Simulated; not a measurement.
# Zr on a Si site in SiO2, part 3 of 4

Aim: make a Zr on a Si site in a supercell of 48 atoms of SiO2, relax it, and find its formation energy, moment and surroundings.

DFT PBE, scalar-relativistic, plane waves, PAW. Earlier steps stand in the parts before.

### 5 Dielectric tensors of the host

File input.yaml:

```yaml
crystal:
  lattice:
    - [-2.6432614618, 4.8252296683, 4.4717449407]
    - [2.6432614618, -4.8252296683, 4.4717449407]
    - [2.6432614618, 4.8252296683, -4.4717449407]
  atoms:
    - { symbol: Si, position: [0.9305125909, 0.8452085434, 0.0853040475] }
    - { symbol: Si, position: [0.740095504, 0.1547914566, 0.5853040475] }
    - { symbol: Si, position: [0.0694874091, 0.1547914566, 0.9146959525] }
    - { symbol: Si, position: [0.259904496, 0.8452085434, 0.4146959525] }
    - { symbol: O, position: [0.1332949823, 0.8832949823, 0.25] }
    - { symbol: O, position: [0.8667050177, 0.1167050177, 0.75] }
    - { symbol: O, position: [0.7934944927, 0.5, 0.7934944927] }
    - { symbol: O, position: [0.2065055073, 0.0, 0.7065055073] }
    - { symbol: O, position: [0.2065055073, 0.5, 0.2065055073] }
    - { symbol: O, position: [0.7934944927, 0.0, 0.2934944927] }
    - { symbol: O, position: [0.0, 0.0, 0.0] }
    - { symbol: O, position: [0.5, 0.0, 0.5] }
basis:
  ecutwfc: 420
kpoints:
  mp_grid: { grid: [6, 6, 6] }
hamiltonian:
  xc: pbe
scf:
  occupations: { method: fixed }
output: {}
phonons:
  method: dfpt
  dielectric: true
  rigid_motions: translations
```

Run with:

```bash
dft run input.yaml --threads 4 --pin off --max-ram 10240MiB --backend cpu --events-out ev --progress --plain --runs-dir out
```

Standard output:

```text
Warning: RAYON_NUM_THREADS=4 ignored (pool sized by the plan → 4); use --threads N
Engine: dft, aarch64-unknown-linux-gnu
Pseudopotentials: kind: paw
Pseudopotential: Si, paw, valence charge 4, recommended cutoff 420 eV (normal), Si.paw
Pseudopotential: O, paw, valence charge 6, recommended cutoff 420 eV (normal), O.paw
Functional definition: PBE
  parameter kappa = 0.804
  parameter beta = 0.06672455060314922
  exchange = pbe_x(kappa = kappa, mu = beta*pi^2/3)
  correlation = pbe_c(beta = beta)
Crystal: 12 atoms, lattice volume = 228.137 Å³
Basis set: ecut = 420 eV, 4455 PW (Γ), exchange–correlation on 96×96×96 points (8 copies of the dense FFT grid, shifted against one another)
Bands: 44, of which v1, the nominal top of the filled ones, is band 32 counted from 1 (31 counted from 0)
Symmetry: 8 space group operations
k-points: 112 of 216 (irreducible under 1 space group operation, time reversal used)
Non-local potential: Si, projectors of the file, l = 0: 2, l = 1: 2, l = 2: 2
Non-local potential: O, projectors of the file, l = 0: 2, l = 1: 2, l = 2: 1
PAW form: soft (Blöchl's): semilocal exchange-correlation on the pseudo side does not see the compensation charge
PAW one-centre angular grid: Si, 110 points (default); XC on 64 Gauss nodes
PAW one-centre angular grid: O, 110 points (default); XC on 64 Gauss nodes
Initial density: superposition of atomic densities (neutral atoms: chi_scale 0, normalization atom), corrected by the library's trained network
Initial wavefunctions: pseudopotential atomic-orbital guess
Functional: x = pbe(κ = 0.804, μ = 0.2195149727645171), c = pbe(β = 0.06672455060314922)
SCF iter   1: F=—  HF=-7096.279796 eV  |F-HF|=—  |Δ(HF+E_count)|=         —  Δρ=1.71e-3  dr2=6.57e-3  ethr=1.77e-3  ⟨swp⟩=4.7  Hψ=20893  notcnv=0  defer=1067
preconditioner: auto → Resta (q_TF=auto, 2.207 Å⁻¹)  ε∞=2.5  [insulator: Δε(μ)=5.394 eV  Ē_g=16.240 eV  n_scr=44 (ndim 8)  ℏωp=19.7 eV  f_vac=0.380  ε∞_Penn≈2.5  vacuum switching on, ρ_ref=1.9e-2 e/Å³]
SCF iter   2: F=—  HF=-7096.282646 eV  |F-HF|=—  |Δ(HF+E_count)|=   2.85e-3  Δρ=6.28e-4  dr2=6.89e-4  ethr=1.03e-5  ⟨swp⟩=3.9  Hψ=9139  notcnv=0  defer=1120
SCF iter   3: F=—  HF=-7096.283358 eV  |F-HF|=—  |Δ(HF+E_count)|=   7.12e-4  Δρ=2.62e-4  dr2=1.68e-4  ethr=1.08e-6  ⟨swp⟩=2.9  Hψ=7214  notcnv=0  defer=1120
SCF iter   4: F=—  HF=-7096.283450 eV  |F-HF|=—  |Δ(HF+E_count)|=   9.20e-5  Δρ=7.87e-5  dr2=1.10e-5  ethr=2.62e-7  ⟨swp⟩=2.0  Hψ=6948  notcnv=0  defer=1120
SCF iter   5: F=—  HF=-7096.283451 eV  |F-HF|=—  |Δ(HF+E_count)|=   1.00e-6  Δρ=3.31e-5  dr2=1.51e-6  ethr=1.72e-8  ⟨swp⟩=2.0  Hψ=7135  notcnv=0  defer=1077
SCF iter   6: F=—  HF=-7096.283468 eV  |F-HF|=—  |Δ(HF+E_count)|=   1.71e-5  Δρ=5.74e-6  dr2=4.86e-8  ethr=2.36e-9  ⟨swp⟩=2.0  Hψ=7599  notcnv=0  defer=892
SCF iter   7: F=—  HF=-7096.283468 eV  |F-HF|=—  |Δ(HF+E_count)|=   5.09e-8  Δρ=1.61e-6  dr2=4.15e-9  ethr=7.60e-11  ⟨swp⟩=2.7  Hψ=7815  notcnv=0  defer=894
SCF iter   8: F=—  HF=-7096.283468 eV  |F-HF|=—  |Δ(HF+E_count)|=  6.34e-10  Δρ=6.99e-7  dr2=7.44e-10  ethr=6.48e-12  ⟨swp⟩=2.0  Hψ=7688  notcnv=0  defer=895
SCF iter   9: F=-7096.283468 eV  HF=-7096.283468 eV  |F-HF|=9.09e-12  |Δ(HF+E_count)|=  3.73e-11  Δρ=1.84e-7  dr2=5.07e-11  ethr=1.00e-12  ⟨swp⟩=16.5  Hψ=39958  notcnv=0
SCF 1 converged in 9 iterations: F = -7096.283468 eV  dr2 = 5.07e-11
NSCF: frozen V_eff on 5 k-points
DFPT response loops at Γ: preconditioner auto → none (the input reference at scf.mixing.eps_inf says where Resta's filter doesn't serve); β = 0.50; Broyden in place of MSR1
```

Run time: 10 min. Hardware: 4 threads of Arm Neoverse V1, shared host.

The run hit its time limit, so its numbers aren't used.

### 6 Reference: the perfect crystal in the supercell

File input.yaml:

```yaml
crystal:
  lattice:
    - [5.2865229236, 0.0, -8.9434898815]
    - [5.2865229236, 0.0, 8.9434898815]
    - [-5.2865229236, -9.6504593367, 0.0]
  atoms:
    - { symbol: Si, position: [0.2847437046, 0.629952248, 0.4146959525] }
    - { symbol: Si, position: [0.5347437046, 0.379952248, 0.9146959525] }
    - { symbol: Si, position: [0.7847437046, 0.129952248, 0.4146959525] }
    - { symbol: Si, position: [0.0347437046, 0.879952248, 0.9146959525] }
    - { symbol: Si, position: [0.379952248, 0.0347437046, 0.9146959525] }
    - { symbol: Si, position: [0.629952248, 0.7847437046, 0.4146959525] }
    - { symbol: Si, position: [0.879952248, 0.5347437046, 0.9146959525] }
    - { symbol: Si, position: [0.129952248, 0.2847437046, 0.4146959525] }
    - { symbol: Si, position: [0.9652562954, 0.120047752, 0.0853040475] }
    - { symbol: Si, position: [0.2152562954, 0.870047752, 0.5853040475] }
    - { symbol: Si, position: [0.4652562954, 0.620047752, 0.0853040475] }
    - { symbol: Si, position: [0.7152562954, 0.370047752, 0.5853040475] }
    - { symbol: Si, position: [0.870047752, 0.7152562954, 0.5853040475] }
    - { symbol: Si, position: [0.120047752, 0.4652562954, 0.0853040475] }
    - { symbol: Si, position: [0.370047752, 0.2152562954, 0.5853040475] }
    - { symbol: Si, position: [0.620047752, 0.9652562954, 0.0853040475] }
    - { symbol: O, position: [0.9333525088, 0.8166474912, 0.75] }
    - { symbol: O, position: [0.1833525088, 0.5666474912, 0.25] }
    - { symbol: O, position: [0.4333525088, 0.3166474912, 0.75] }
    - { symbol: O, position: [0.6833525088, 0.0666474912, 0.25] }
    - { symbol: O, position: [0.3166474912, 0.9333525088, 0.75] }
    - { symbol: O, position: [0.5666474912, 0.6833525088, 0.25] }
    - { symbol: O, position: [0.8166474912, 0.4333525088, 0.75] }
    - { symbol: O, position: [0.0666474912, 0.1833525088, 0.25] }
    - { symbol: O, position: [0.4782527537, 0.2282527537, 0.9565055073] }
    - { symbol: O, position: [0.7282527537, 0.9782527537, 0.4565055073] }
    - { symbol: O, position: [0.9782527537, 0.7282527537, 0.9565055073] }
    - { symbol: O, position: [0.2282527537, 0.4782527537, 0.4565055073] }
    - { symbol: O, position: [0.7717472463, 0.0217472463, 0.0434944927] }
    - { symbol: O, position: [0.0217472463, 0.7717472463, 0.5434944927] }
    - { symbol: O, position: [0.2717472463, 0.5217472463, 0.0434944927] }
    - { symbol: O, position: [0.5217472463, 0.2717472463, 0.5434944927] }
    - { symbol: O, position: [0.7717472463, 0.5217472463, 0.5434944927] }
    - { symbol: O, position: [0.0217472463, 0.2717472463, 0.0434944927] }
    - { symbol: O, position: [0.2717472463, 0.0217472463, 0.5434944927] }
    - { symbol: O, position: [0.5217472463, 0.7717472463, 0.0434944927] }
    - { symbol: O, position: [0.4782527537, 0.7282527537, 0.4565055073] }
    - { symbol: O, position: [0.7282527537, 0.4782527537, 0.9565055073] }
    - { symbol: O, position: [0.9782527537, 0.2282527537, 0.4565055073] }
    - { symbol: O, position: [0.2282527537, 0.9782527537, 0.9565055073] }
    - { symbol: O, position: [0.75, 0.25, 0.5] }
    - { symbol: O, position: [1.0, 0.0, 1.0] }
    - { symbol: O, position: [0.25, 0.75, 0.5] }
    - { symbol: O, position: [0.5, 0.5, 0.0] }
    - { symbol: O, position: [0.5, 1.0, 1.0] }
    - { symbol: O, position: [0.75, 0.75, 0.5] }
    - { symbol: O, position: [1.0, 0.5, 1.0] }
    - { symbol: O, position: [0.25, 0.25, 0.5] }
basis:
  ecutwfc: 420
  xc_grid: 2
kpoints:
  mp_grid: { grid: [2, 2, 2], shift: [0.5, 0.5, 0.5] }
hamiltonian:
  xc: pbe
scf:
  occupations: { method: gaussian, width: 0.01 }
output:
  forces: true
  stress: true
  eigenvalues: true
```

Run with:

```bash
dft run input.yaml --threads 4 --pin off --max-ram 10240MiB --backend cpu --events-out ev --progress --plain --runs-dir out
```

Standard output, shortened:

```text
Warning: RAYON_NUM_THREADS=4 ignored (pool sized by the plan → 4); use --threads N
[...]
[... 4 set-up lines as earlier in the session ...]
[...]
Crystal: 48 atoms, lattice volume = 912.547 Å³
[...]
  atom   4  Si    -0.00000000     0.00145855     0.00088745
  atom   5  Si     0.00000000     0.00145855    -0.00088745
  atom   6  Si     0.00000000     0.00145855    -0.00088745
  atom   7  Si    -0.00000000     0.00145855    -0.00088745
  atom   8  Si    -0.00000000     0.00145855    -0.00088745
[...]
--- Stress (GPa, compression-positive) ---
        0.008458       0.000000       0.000000
        0.000000       0.025922       0.000000
       -0.000000       0.000000       0.001511
  P = ⅓ Tr σ = 0.0120 GPa (0.120 kbar)
--- Band table (eV) ---
[...]
```

Wall time 8.3 s (4 threads of Arm Neoverse V1, shared host); peak memory 2.4 GiB.

The supercell's rows, in vectors of the relaxed cell: -1 0 1; 1 2 1; -1 -1 -2.

### 7 Making the defect

The atom at (0.285, 0.630, 0.415) of the supercell is replaced. The other atoms start on their ideal sites. Its neighbours are 1 O at 1.61 Å, 3 O at 1.62 Å.

### 8 Relaxation at the host's cell

input.yaml: that of step 6 with these lines changed.

```diff
@@ -6,3 +6,3 @@
   atoms:
-    - { symbol: Si, position: [0.2847437046, 0.629952248, 0.4146959525] }
+    - { symbol: Zr, position: [0.2847437046, 0.629952248, 0.4146959525] }
     - { symbol: Si, position: [0.5347437046, 0.379952248, 0.9146959525] }
@@ -54,2 +54,20 @@
     - { symbol: O, position: [0.25, 0.25, 0.5] }
+  host:
+    lattice:
+      - [-2.6432614618, 4.8252296683, 4.4717449407]
+      - [2.6432614618, -4.8252296683, 4.4717449407]
+      - [2.6432614618, 4.8252296683, -4.4717449407]
+    atoms:
+      - { symbol: Si, position: [0.9305125909, 0.8452085434, 0.0853040475] }
+      - { symbol: Si, position: [0.740095504, 0.1547914566, 0.5853040475] }
+      - { symbol: Si, position: [0.0694874091, 0.1547914566, 0.9146959525] }
+      - { symbol: Si, position: [0.259904496, 0.8452085434, 0.4146959525] }
+      - { symbol: O, position: [0.1332949823, 0.8832949823, 0.25] }
+      - { symbol: O, position: [0.8667050177, 0.1167050177, 0.75] }
+      - { symbol: O, position: [0.7934944927, 0.5, 0.7934944927] }
+      - { symbol: O, position: [0.2065055073, 0.0, 0.7065055073] }
+      - { symbol: O, position: [0.2065055073, 0.5, 0.2065055073] }
+      - { symbol: O, position: [0.7934944927, 0.0, 0.2934944927] }
+      - { symbol: O, position: [0.0, 0.0, 0.0] }
+      - { symbol: O, position: [0.5, 0.0, 0.5] }
 basis:
@@ -65,3 +83,12 @@
   forces: true
-  stress: true
+  stress: false
   eigenvalues: true
+  charged_corrections: { defect_position: [0.2847437, 0.62995225, 0.41469595] }
+  write_density: true
+  write_potential: true
+  elf: true
+  volumetric_format: npy
+relax:
+  adjacent_minimum: "off"
+  f_tol: 0.025
+  max_steps: 45
```

Run with:

```bash
dft run input.yaml --threads 4 --pin off --max-ram 10240MiB --backend cpu --events-out ev --progress --plain --runs-dir out
```

Standard output, shortened:

```text
Warning: RAYON_NUM_THREADS=4 ignored (pool sized by the plan → 4); use --threads N
[...]
[... 1 set-up line as earlier in the session ...]
Pseudopotential: Zr, paw, valence charge 12, recommended cutoff 420 eV (normal), Zr.paw
[... 3 set-up lines as earlier in the session ...]
[...]
Crystal: 48 atoms, lattice volume = 912.547 Å³
[...]
relax step   6: F+E_penalty+E_count = -31933.72656919 eV  Δ(F+E_penalty+E_count) = -1.847e-1 eV  max|allowed force component| = 2.221e-1 eV/Å  Δτ_max = 0.1948 Å  (6 SCF iters, dr2 threshold 1.13e-5 eV, accepted)
[...]
relax step   7: F+E_penalty+E_count = -31933.90974810 eV  Δ(F+E_penalty+E_count) = -1.832e-1 eV  max|allowed force component| = 1.294e-1 eV/Å  Δτ_max = 0.2000 Å  (7 SCF iters, dr2 threshold 1.49e-5 eV, accepted)
[...]
[...]
```

### 9 More of the same log: Zr on a Si site (h), charge +0, atoms relaxed at the host's cell

The log, continued, shortened:

```text
relax step   8: F+E_penalty+E_count = -31933.95358605 eV  Δ(F+E_penalty+E_count) = -4.384e-2 eV  max|allowed force component| = 1.476e-1 eV/Å  Δτ_max = 0.1640 Å  (7 SCF iters, dr2 threshold 5.06e-6 eV, accepted)
[...]
relax step   9: F+E_penalty+E_count = -31933.96660185 eV  Δ(F+E_penalty+E_count) = -1.302e-2 eV  max|allowed force component| = 4.884e-2 eV/Å  Δτ_max = 0.0911 Å  (6 SCF iters, dr2 threshold 7.39e-6 eV, accepted)
[...]
WARN: The output density's exchange-correlation potential varies sharply where the density is thin. Do not read a vacuum level from v_tot or v_xc, or from such a field of the output density. On a cell that repeats whose density bears no net charge and no dipole along the vacuum's axis use [...]
SCF converged after 7 iterations
Free energy (F): -31933.967369 eV
[...]
E sigma→0 (E₀):  -31933.967369 eV
Fermi energy:    2.330696 eV
[...]
--- Forces (eV/Å), atoms counted from 1 ---
  atom   1  Zr     0.00000000    -0.00480327     0.01814123
  atom   2  Si    -0.01023806     0.01430376     0.00560983
  atom   3  Si     0.00000000    -0.00218591     0.00988810
  atom   4  Si     0.01023806     0.01430376     0.00560983
  atom   5  Si     0.00000000     0.00813147    -0.01556517
  atom   6  Si     0.02068330     0.00160817    -0.01350595
  atom   7  Si     0.00000000     0.00385886    -0.01570223
  atom   8  Si    -0.02068330     0.00160817    -0.01350595
[...]
--- Band table (eV) ---
[...]
```

[end of part 3 of 4]
